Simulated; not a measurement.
# PtTe (TePt-type): the equilibrium volume, part 2 of 4

Aim: the volume at which the pressure of PtTe (TePt-type) vanishes.

DFT r²SCAN, scalar-relativistic, plane waves, PAW (the target; the first runs use scalar-relativistic PBE). Earlier steps stand in the parts before.

## 3. First run at r²SCAN

The COD entry's cell or inner coordinates are ideal or old and differ from later refinements, so a difference from it is no clean test against experiment.

File input.yaml:

```yaml
crystal:
  lattice:
    - [2.0115442287, 1.161365602, 6.8569968723]
    - [-2.0115442287, 1.161365602, 6.8569968723]
    - [0.0, -2.3227312039, 6.8569968723]
  atoms:
    - { symbol: Te, position: [0.5954981979, 0.5954981979, 0.5954981979] }
    - { symbol: Te, position: [0.4045018021, 0.4045018021, 0.4045018021] }
    - { symbol: Pt, position: [0.8691193805, 0.8691193805, 0.8691193805], spin: 2.0 }
    - { symbol: Pt, position: [0.1308806195, 0.1308806195, 0.1308806195], spin: 2.0 }
basis:
  ecutwfc: 500
  ecutrho_ratio: 4
kpoints:
  mp_grid: { grid: [10, 10, 10] }
hamiltonian:
  xc: r2scan
scf:
  occupations: { method: gaussian, width: 0.05 }
output:
  forces: true
  stress: true
  eigenvalues: true
  populations: true
magnetization:
  spin_polarized: true
relax:
  f_tol: 0.02
  max_steps: 40
  cell: { stress_tol: 0.2, fix: [volume] }
```

On the command line:

```console
dft run input.yaml --threads 4 --pin off --max-ram 7168MiB --backend cpu --events-out ev --progress --plain --runs-dir out
```

Output:

```text
Warning: RAYON_NUM_THREADS=4 ignored (pool sized by the plan → 4); use --threads N
basis.fft_grid_basis auto: the FFT boxes are laid along the combinations [[1, 0, -1], [0, 1, -1], [0, 0, 1]] of the cell's own vectors, 4.023, 4.023 and 7.240 Å long. The dense box has 30×30×54 points. Along the cell's own vectors, as sized, it would have 54×54×54, 3.24 times as many. Of the 12 symmetry operations that the crystal satisfies within crystal.symmetry.tolerance (time reversal apart; of a slab, those that keep its plane) the dense box along the cell's own vectors carries 12, and the one as laid loses 8 of those. basis.fft_grid_basis: typed keeps the cell's own vectors: state it where this run's energies or levels are differenced outside the engine with another run's, or held beside a run that keeps those vectors.
Engine: dft, aarch64-unknown-linux-gnu
Pseudopotentials: kind: paw
Pseudopotential: Te, paw, valence charge 16, recommended cutoff 500 eV (meta_gga), Te.paw
Pseudopotential: Pt, paw, valence charge 18, recommended cutoff 500 eV (meta_gga), Pt.paw
Functional definition: r2SCAN
  parameter k0 = 0.174
  parameter k1 = 0.065
  parameter a1 = 4.9479
  exchange = r2scan_x(k0 = k0, k1 = k1, a1 = a1)
  correlation = r2scan_c
Crystal: 4 atoms, lattice volume = 96.113 Å³
Basis set: ecut = 500 eV, 2485 PW (Γ), FFT grids on a1−a3, a2−a3, a3, exchange–correlation on 120×120×216 points (64 copies of the dense FFT grid, shifted against one another)
Bands: 44, of which v1, the nominal top of the filled ones, is band 34 counted from 1 (33 counted from 0)
Symmetry: 12 space group operations
Space group: R-3m (ITA 166), of the structure as read, at distance tolerance 4.6e-5 Å
Magnetic group: BNS 166.97 (UNI 1327), of the structure as read, at distance tolerance 4.6e-5 Å
k-points: 116 of 1000
Non-local potential: Te, projectors of the file, l = 0: 2, l = 1: 2, l = 2: 2, l = 3: 2
Non-local potential: Pt, projectors of the file, l = 0: 3, l = 1: 2, l = 2: 2, l = 3: 1
PAW form: soft (Blöchl's): semilocal exchange-correlation on the pseudo side does not see the compensation charge
PAW frozen core: Te, regenerated for the run's functional (the file was generated under x = pbe(κ = 0.804, μ = 0.2195149727645171), c = pbe(β = 0.06672455060314922))
PAW frozen core: Pt, regenerated for the run's functional (the file was generated under x = pbe(κ = 0.804, μ = 0.2195149727645171), c = pbe(β = 0.06672455060314922))
PAW one-centre angular grid: Te, 590 points (default); XC on 160 Gauss nodes
PAW one-centre angular grid: Pt, 590 points (default); XC on 160 Gauss nodes
Initial density: superposition of atomic densities (chi_scale 0.1, normalization cell)
Starting moments: Σ|m| = 4 μB on 2 of 4 sites
Initial wavefunctions: pseudopotential atomic-orbital guess
Functional: x = r2scan, c = r2scan; τ floored in thin density (d = 2e-4 eV/Å³)
iter 1 solved again at ethr=1.51e-3 eV; its pass at ethr=3.10e-3 eV (dr2=1.02e0 eV) is discarded
SCF iter   1: F=—  HF=-39063.332239 eV  |F-HF|=—  |Δ(HF+E_count)|=         —  Δρ=4.34e-2 (↑4.34e-2 ↓3.13e-2)  dr2=1.33e0  dr2_τ=1.38e-1  dr2_m=8.01e-1  M=0.722 μB ∫|m|=0.872 μB  β_m=0.37  ethr=1.51e-3  ⟨swp⟩=1.9  Hψ=58037  notcnv=0
Mixer restart at iter 1: flushing history
preconditioner: auto → Kerker (q_TF=auto, 2.575 Å⁻¹)  [metal: Δε(μ)=0.003 eV  Ē_g=10.455 eV  σ=0.050 eV  W_gap=0.03  n_scr=28 (ndim 8)  ℏωp=21.4 eV  f_vac=0.018  D(μ)=1.97/eV (n_scr^D=16)]
spin=Collinear: Kerker preconditioning applied to the charge; magnetization (m = ρ↑ − ρ↓) channel mixes plain (no charge-response kernel on spin).
SCF iter   2: F=—  HF=-39063.469863 eV  |F-HF|=—  |Δ(HF+E_count)|=   1.38e-1  Δρ=2.57e-2 (↑2.57e-2 ↓2.37e-2)  dr2=5.31e-1  dr2_τ=1.56e-2  dr2_m=3.49e-1  M=0.578 μB ∫|m|=0.698 μB  β_m=0.39  ethr=1.51e-3  ⟨swp⟩=2.4  Hψ=15831  notcnv=0  κ⁻¹=1.0e0(r=1)
SCF iter   3: F=—  HF=-39064.246379 eV  |F-HF|=—  |Δ(HF+E_count)|=   7.77e-1  Δρ=1.49e-2 (↑1.49e-2 ↓1.43e-2)  dr2=3.01e-1  dr2_τ=3.62e-3  dr2_m=1.04e-1  M=0.349 μB ∫|m|=0.468 μB  β_m=0.30  ethr=7.81e-4  ⟨swp⟩=2.0  Hψ=13399  notcnv=0  defer=963  κ⁻¹=1.2e-1(r=2)
SCF iter   4: F=—  HF=-39064.699084 eV  |F-HF|=—  |Δ(HF+E_count)|=   4.53e-1  Δρ=3.89e-3 (↑3.89e-3 ↓2.97e-3)  dr2=9.23e-2  dr2_τ=3.94e-4  dr2_m=2.20e-3  M=0.040 μB ∫|m|=0.161 μB  β_m=0.35  ethr=4.42e-4  ⟨swp⟩=2.3  Hψ=15392  notcnv=0  defer=988  κ⁻¹=1.9e-2(r=3)
SCF iter   5: F=—  HF=-39064.722682 eV  |F-HF|=—  |Δ(HF+E_count)|=         —  Δρ=2.66e-3 (↑2.66e-3 ↓2.17e-3)  dr2=3.56e-2  dr2_τ=3.02e-4  dr2_m=3.54e-3  M=-0.056 μB ∫|m|=0.078 μB  β_m=0.37  ethr=1.36e-4  ⟨swp⟩=2.0  Hψ=11564  notcnv=0  defer=988
Mixer restart at iter 5: flushing history
SCF iter   6: F=—  HF=-39064.726503 eV  |F-HF|=—  |Δ(HF+E_count)|=   3.82e-3  Δρ=1.94e-3 (↑1.94e-3 ↓1.57e-3)  dr2=2.53e-2  dr2_τ=4.17e-5  dr2_m=1.63e-3  M=-0.041 μB ∫|m|=0.061 μB  β_m=0.34  ethr=5.24e-5  ⟨swp⟩=1.0  Hψ=10240  notcnv=0  defer=988  κ⁻¹=1.0e0(r=1)
SCF iter   7: F=—  HF=-39064.730169 eV  |F-HF|=—  |Δ(HF+E_count)|=   3.67e-3  Δρ=1.01e-3 (↑1.01e-3 ↓7.63e-4)  dr2=4.63e-3  dr2_τ=1.40e-5  dr2_m=3.26e-4  M=0.006 μB ∫|m|=0.009 μB  β_m=0.35  ethr=3.72e-5  ⟨swp⟩=2.3  Hψ=13214  notcnv=0  defer=988  κ⁻¹=1.6e-2(r=2)
SCF iter   8: F=—  HF=-39064.730129 eV  |F-HF|=—  |Δ(HF+E_count)|=   4.00e-5  Δρ=8.87e-4 (↑8.87e-4 ↓7.76e-4)  dr2=2.05e-3  dr2_τ=7.62e-6  dr2_m=3.94e-4  M=0.012 μB ∫|m|=0.015 μB  β_m=0.40  ethr=6.81e-6  ⟨swp⟩=1.0  Hψ=10568  notcnv=0  defer=988  κ⁻¹=1.3e-2(r=3)
SCF iter   9: F=—  HF=-39064.730758 eV  |F-HF|=—  |Δ(HF+E_count)|=   6.29e-4  Δρ=2.74e-4 (↑2.74e-4 ↓2.35e-4)  dr2=1.94e-4  dr2_τ=2.02e-6  dr2_m=2.54e-5  M=0.006 μB ∫|m|=0.011 μB  β_m=0.39  ethr=3.02e-6  ⟨swp⟩=2.0  Hψ=15349  notcnv=0  defer=988  κ⁻¹=3.1e-4(r=4)
SCF iter  10: F=—  HF=-39064.730837 eV  |F-HF|=—  |Δ(HF+E_count)|=   7.86e-5  Δρ=1.56e-4 (↑1.56e-4 ↓1.35e-4)  dr2=8.02e-5  dr2_τ=6.05e-7  dr2_m=7.69e-6  M=0.003 μB ∫|m|=0.006 μB  β_m=0.30  ethr=2.86e-7  ⟨swp⟩=1.8  Hψ=13981  notcnv=0  defer=988  κ⁻¹=2.2e-4(r=5)
SCF iter  11: F=—  HF=-39064.730883 eV  |F-HF|=—  |Δ(HF+E_count)|=   4.67e-5  Δρ=6.57e-5 (↑6.57e-5 ↓5.57e-5)  dr2=1.10e-5  dr2_τ=1.38e-7  dr2_m=2.27e-7  M=0.001 μB ∫|m|=0.001 μB  β_m=0.30  ethr=1.18e-7  ⟨swp⟩=2.0  Hψ=15048  notcnv=0  defer=992  κ⁻¹=8.7e-5(r=6)
SCF iter  12: F=—  HF=-39064.730885 eV  |F-HF|=—  |Δ(HF+E_count)|=   2.20e-6  Δρ=5.21e-5 (↑5.21e-5 ↓4.35e-5)  dr2=5.44e-6  dr2_τ=1.10e-7  dr2_m=3.16e-7  M=0.000 μB ∫|m|=0.001 μB  β_m=0.43  ethr=1.62e-8  ⟨swp⟩=2.3  Hψ=13669  notcnv=0  defer=992  κ⁻¹=3.4e-5(r=7)
SCF iter  13: F=—  HF=-39064.730888 eV  |F-HF|=—  |Δ(HF+E_count)|=   2.85e-6  Δρ=1.61e-5 (↑1.61e-5 ↓1.34e-5)  dr2=4.34e-7  dr2_τ=9.18e-9  dr2_m=8.43e-8  M=-0.000 μB ∫|m|=0.001 μB  β_m=0.52  ethr=8.00e-9  ⟨swp⟩=2.0  Hψ=17822  notcnv=0  defer=992  κ⁻¹=1.1e-6(r=8)
SCF iter  14: F=—  HF=-39064.730888 eV  |F-HF|=—  |Δ(HF+E_count)|=   4.04e-7  Δρ=9.15e-6 (↑9.15e-6 ↓7.26e-6)  dr2=2.20e-7  dr2_τ=4.88e-9  dr2_m=9.78e-9  M=-0.000 μB ∫|m|=0.000 μB  β_m=0.30  ethr=6.38e-10  ⟨swp⟩=2.0  Hψ=17124  notcnv=0  defer=992  κ⁻¹=8.6e-7(r=8)
SCF iter  15: F=—  HF=-39064.730888 eV  |F-HF|=—  |Δ(HF+E_count)|=   3.62e-8  Δρ=5.59e-6 (↑4.94e-6 ↓5.59e-6)  dr2=1.04e-7  dr2_τ=6.95e-10  dr2_m=2.81e-9  M=-0.000 μB ∫|m|=0.000 μB  β_m=0.38  ethr=3.23e-10  ⟨swp⟩=2.1  Hψ=16780  notcnv=0  defer=992  κ⁻¹=5.0e-6(r=8)
SCF iter  16: F=—  HF=-39064.730888 eV  |F-HF|=—  |Δ(HF+E_count)|=   2.39e-8  Δρ=3.52e-6 (↑2.74e-6 ↓3.52e-6)  dr2=2.75e-8  dr2_τ=2.05e-10  dr2_m=3.78e-9  M=0.000 μB ∫|m|=0.000 μB  β_m=0.30  ethr=1.53e-10  ⟨swp⟩=2.5  Hψ=17026  notcnv=0  defer=992  κ⁻¹=3.4e-6(r=8)
SCF iter  17: F=—  HF=-39064.730888 eV  |F-HF|=—  |Δ(HF+E_count)|=   1.35e-8  Δρ=2.05e-6 (↑1.69e-6 ↓2.05e-6)  dr2=5.21e-9  dr2_τ=7.47e-11  dr2_m=1.61e-9  M=0.000 μB ∫|m|=0.000 μB  β_m=0.31  ethr=4.05e-11  ⟨swp⟩=2.0  Hψ=16194  notcnv=0  defer=992  κ⁻¹=4.1e-6(r=8)
SCF iter  18: F=—  HF=-39064.730888 eV  |F-HF|=—  |Δ(HF+E_count)|=   5.67e-9  Δρ=6.06e-7 (↑5.78e-7 ↓6.06e-7)  dr2=8.09e-10  dr2_τ=2.39e-11  dr2_m=6.45e-11  M=0.000 μB ∫|m|=0.000 μB  β_m=0.44  ethr=7.66e-12  ⟨swp⟩=2.0  Hψ=18056  notcnv=0  defer=992  κ⁻¹=8.3e-7(r=8)
SCF iter  19: F=-39064.730888 eV  HF=-39064.730888 eV  |F-HF|=3.27e-10  |Δ(HF+E_count)|=  7.42e-10  Δρ=4.97e-7 (↑4.97e-7 ↓4.63e-7)  dr2=9.07e-10  dr2_τ=6.24e-12  dr2_m=1.43e-11  M=0.000 μB ∫|m|=0.000 μB  ethr=1.19e-12  ⟨swp⟩=7.6  Hψ=38113  notcnv=0
WARN: the starting moments were not kept: the SCF closed with an absolute magnetisation of 5.3e-6 μB, where they sum to 4 μB in size (2 sites). That is at most 0.1 of that sum. Measured as dr2_m measures the in/out step, that magnetisation stands 1.7e-12 eV from none, at or under the dr2_threshold of 1.0e-7 eV: it is no larger than a step whose dr2_m would equal this threshold. The system may hold no moment; this SCF shows only that its start led to no more than that. To try another start: raise the starting moments (crystal.atoms[].spin, magnetization.per_species, magnetization.initial_magnetization, or on a non-collinear deck that types none of these the spinor_matrix: blocks that start its atoms; where the total moment is fixed, keep their sum and leave initial_magnetization as it is; typed ones take the place of any that the run laid by itself, positive ones on a crystal's lanthanoids without a Hubbard term where scf.initial_density.shell_occupations: [] is typed) or, if the notice of its spin-set hold's release reads "site moments contracting" or "site moments show no strong build", lengthen the hold (scf.mixing.spin_hold: { on: { confirm: 4 } }). Each may lead to a state that holds a moment. A second SCF, from the converged charge density, with the starting moments and any scf.initial_density.shell_occupations laid on it anew, would have followed, and was not run: the deck does not ask for one (magnetization.retry_lost_moments is false, the default). To let it run, set magnetization.retry_lost_moments: true and run the deck again, where that key's refused combinations let it; where memory then withholds it, that run's warning says so.
SCF 1 converged in 19 iterations: F = -39064.730888 eV  dr2 = 9.07e-10
relax step   1: F+E_penalty+E_count = -39064.73088788 eV  Δ(F+E_penalty+E_count) = +0.000e0 eV  max|allowed force component| = 1.717e-1 eV/Å  Δτ_max = 0.0000 Å  P = -2.289 GPa  Ω = 96.113 Å³  fix = [volume]  reactions: volume -2.289 GPa  (19 SCF iters, dr2 threshold 1.00e-7 eV, accepted)
[... 21 lines left out ...]
relax step   2: F+E_penalty+E_count = -39064.71764965 eV  Δ(F+E_penalty+E_count) = +1.324e-2 eV  max|allowed force component| = 4.642e-1 eV/Å  Δτ_max = 0.0780 Å  P = +1.970 GPa  Ω = 96.113 Å³  energy of the carried Pulay correction = -1.105e-17 eV  fix = [volume]  (12 SCF iters, dr2 threshold 4.00e-7 eV, rejected (line search))
[... 21 lines left out ...]
relax step   3: F+E_penalty+E_count = -39064.74331663 eV  Δ(F+E_penalty+E_count) = -1.243e-2 eV  max|allowed force component| = 5.569e-2 eV/Å  Δτ_max = 0.0131 Å  P = -1.354 GPa  Ω = 96.113 Å³  energy of the carried Pulay correction = +7.370e-18 eV  fix = [volume]  reactions: volume -1.354 GPa  (14 SCF iters, accepted)
[... 15 lines left out ...]
relax step   4: F+E_penalty+E_count = -39064.74602384 eV  Δ(F+E_penalty+E_count) = -2.707e-3 eV  max|allowed force component| = 1.165e-2 eV/Å  Δτ_max = 0.0056 Å  P = -0.767 GPa  Ω = 96.113 Å³  fix = [volume]  reactions: volume -0.767 GPa  (10 SCF iters, dr2 threshold 4.00e-7 eV, accepted)
[... 16 lines left out ...]
relax step   5: F+E_penalty+E_count = -39064.74605123 eV  Δ(F+E_penalty+E_count) = -2.739e-5 eV  max|allowed force component| = 1.175e-2 eV/Å  Δτ_max = 0.0000 Å  P = -0.766 GPa  Ω = 96.113 Å³  fix = [volume]  reactions: volume -0.766 GPa  stress off target by 1.57e-2 GPa on what of the cell is left free  SCF on the basis re-selected at this cell (its energy is not comparable with the rows above)  (10 SCF iters)
basis re-selected at this cell: Δ(F+E_penalty+E_count) = -2.739e-5 eV, ΔP = +0.001 GPa vs the last step (what re-selecting the basis moved, of the pressure what is left beyond the Pulay correction that the steps carried, after the strain that the cell walked since its last selection, with what the two solves' SCF thresholds leave and, on support functions, any second-order correction that the steps lacked; it is no measure of the basis error at this ecutwfc). This SCF's stress stands 1.57e-2 GPa from its target on what of the cell is left free (relax.cell.stress_tol is 2.00e-1 GPa) and its largest allowed force component is 1.18e-2 eV/Å (relax.f_tol is 2.00e-2 eV/Å): within both
SCF converged after 10 iterations
Stability not checked: this state was not tested for a lower state beside it, because the mixer in use, unlike msr1, does not test its closes by its own steps (another_mixer; see scf.mixing.algorithm and scf.lower_state_search)
Magnetization: -0.0000 μB (34.0000 up, 34.0000 down)
Absolute magnetization: 0.0000 μB (∫|ρ↑−ρ↓|, with the PAW one-centre terms)
Spin contamination: 0.0000 ħ² per cell (⟨S²⟩ above its minimum at these occupations)
Per-site moments (μB) at R_I (Å): [(-6.509070045257791e-9, 1.0768952138913113), (-6.5090700126250275e-9, 1.076895213891312), (1.0272812890921829e-8, 1.0768952138913113), (1.0272812844766443e-8, 1.076895213891312)]
Free energy (F): -39064.746051 eV
Harris-Foulkes:  -39064.746051 eV  (|F-HF|=4.95e-10)
Internal energy: -39064.743540 eV  (E = F + TS)
E sigma→0 (E₀):  -39064.744795 eV
Entropy (-TS):   -0.002512 eV (-0.628 meV/atom)
Fermi energy:    13.274038 eV
--- Per-component energies (eV) ---
  E_band       = -1058.740356
  E_kinetic    = 1638.118274
  E_local      = -7647.497311  (includes V_loc(G=0)·N_el)
  E_nonlocal   = -217.628859
  E_hartree    = 3695.864512
  E_xc         = -731.177413
  E_vxc        = -899.956768  (∫ρ·V_xc dr)
  E_paw        = -28334.052352  (= ΣΔE_a)
  E_vpaw       = -1380.763430  (= ΣTr[D̂ρ^β])
  E_aug_tail   = 0.000243  (compensation charges beyond the density's cutoff)
  E_vtau       = 57.260749  (kinetic-family band-sum trace: ∫τ·v_τ [+ j·A + Jᵃ·Aᵃ] dr)
  E_ewald      = -7468.477355
  E_core_change = 0.106722  (= ΣΔE_core)
  E_smearing   = -0.002512  (= −TS)
  E_closure    = 0.000000  (closes the sum)
  Σ components = -39064.746051   (vs F -39064.746051, Δ=0.00e0)
--- Forces (eV/Å), atoms counted from 1 ---
  atom   1  Te     0.00000000    -0.00000000    -0.00708329
  atom   2  Te     0.00000000     0.00000000     0.00708329
  atom   3  Pt     0.00000000    -0.00000000    -0.01175312
  atom   4  Pt    -0.00000000     0.00000000     0.01175312
  max |Σ_I F_I| component: 1.73e-18 eV/Å
--- Stress (GPa, compression-positive) ---
       -0.758466      -0.000000      -0.000000
       -0.000000      -0.758466      -0.000000
       -0.000000      -0.000000      -0.782021
  P = ⅓ Tr σ = -0.7663 GPa (-7.663 kbar)
--- Band table (eV; the first three rows and the last of 232) ---
  k-point 0 ↑: bands = ["-87.1861", "-87.1640", "-40.9243", "-40.9243", "-40.7951", "-40.7951", "-40.7595", "-40.6557", "-24.9479", "-24.9479", "-24.9467", "-24.9467", "-24.9106", "-24.9106", "-24.9091", "-24.9091", "-24.8961", "-24.8933", "-0.2046", "1.0430", "6.6000", "7.7194", "7.7194", "8.3738", "8.3738", "8.6584", "10.1736", "10.1736", "11.1698", "11.1698", "11.4572", "13.7913", "14.1570", "14.1570", "14.6334", "16.1159", "16.1159", "18.3658", "19.6158", "20.1003", "20.1003", "21.8374", "21.9987", "21.9987"]
[... 3 lines left out ...]
--- Relaxed structure (4 steps of the walk, 3 accepted, 1 SCFs on fresh bases) ---
  F+E_penalty+E_count = -39064.74605123 eV   max|allowed force component| = 1.175e-2 eV/Å   (the final SCF, on the basis selected at the relaxed cell)
  cell:  # Å, volume = 96.1134 Å³
    - [1.9897283523294005, 1.148770199848644, 7.008184821881318]
    - [-1.9897283523294005, 1.148770199848644, 7.008184821881318]
    - [-8.991450886641079e-34, -2.2975403996461856, 7.008184821889693]
  atoms:
    - { symbol: Te, position: [0.5945936009807482, 0.5945936009807482, 0.5945936009807482] }
    - { symbol: Te, position: [0.40540639901925174, 0.40540639901925174, 0.40540639901925174] }
    - { symbol: Pt, position: [0.8689630850427865, 0.8689630850427865, 0.8689630850427865] }
    - { symbol: Pt, position: [0.13103691495721345, 0.13103691495721345, 0.13103691495721348] }
--- Löwdin populations: 4 sites ---
  site symbol       q [e]    m [muB]
     0     Te     15.9154    -0.0000
     1     Te     15.9154    -0.0000
     2     Pt     17.8848     0.0000
     3     Pt     17.8848     0.0000
  spilling = 0.005877 (of n_electrons = 68.000000)
```

It took 3.7 min on 4 threads of Arm Neoverse V2, shared host; peak memory 1.2 GiB.

Step by step:

| step | energy from step 1 (meV/atom) | largest force component (eV/Å) | pressure (GPa) | volume (Å³/atom) |
| --- | --- | --- | --- | --- |
| 1 | 0.0 | 0.172 | -2.29 | 24.028 |
| 2 | 3.3 | 0.464 | 1.97 | 24.028 |
| 3 | -3.1 | 0.056 | -1.35 | 24.028 |
| 4 | -3.8 | 0.012 | -0.77 | 24.028 |
| 5 | -3.8 | 0.012 | -0.77 | 24.028 |

Step 1 is the start. Step 2 was tried and not accepted. Step 5 repeats the geometry before it on a plane-wave basis chosen anew for the final cell, which leaves the energy as it was.

This gives: volume 24.028 Å³/atom, pressure -0.77 GPa, no gap, no moment left.

(Continued in part 3 of 4.)
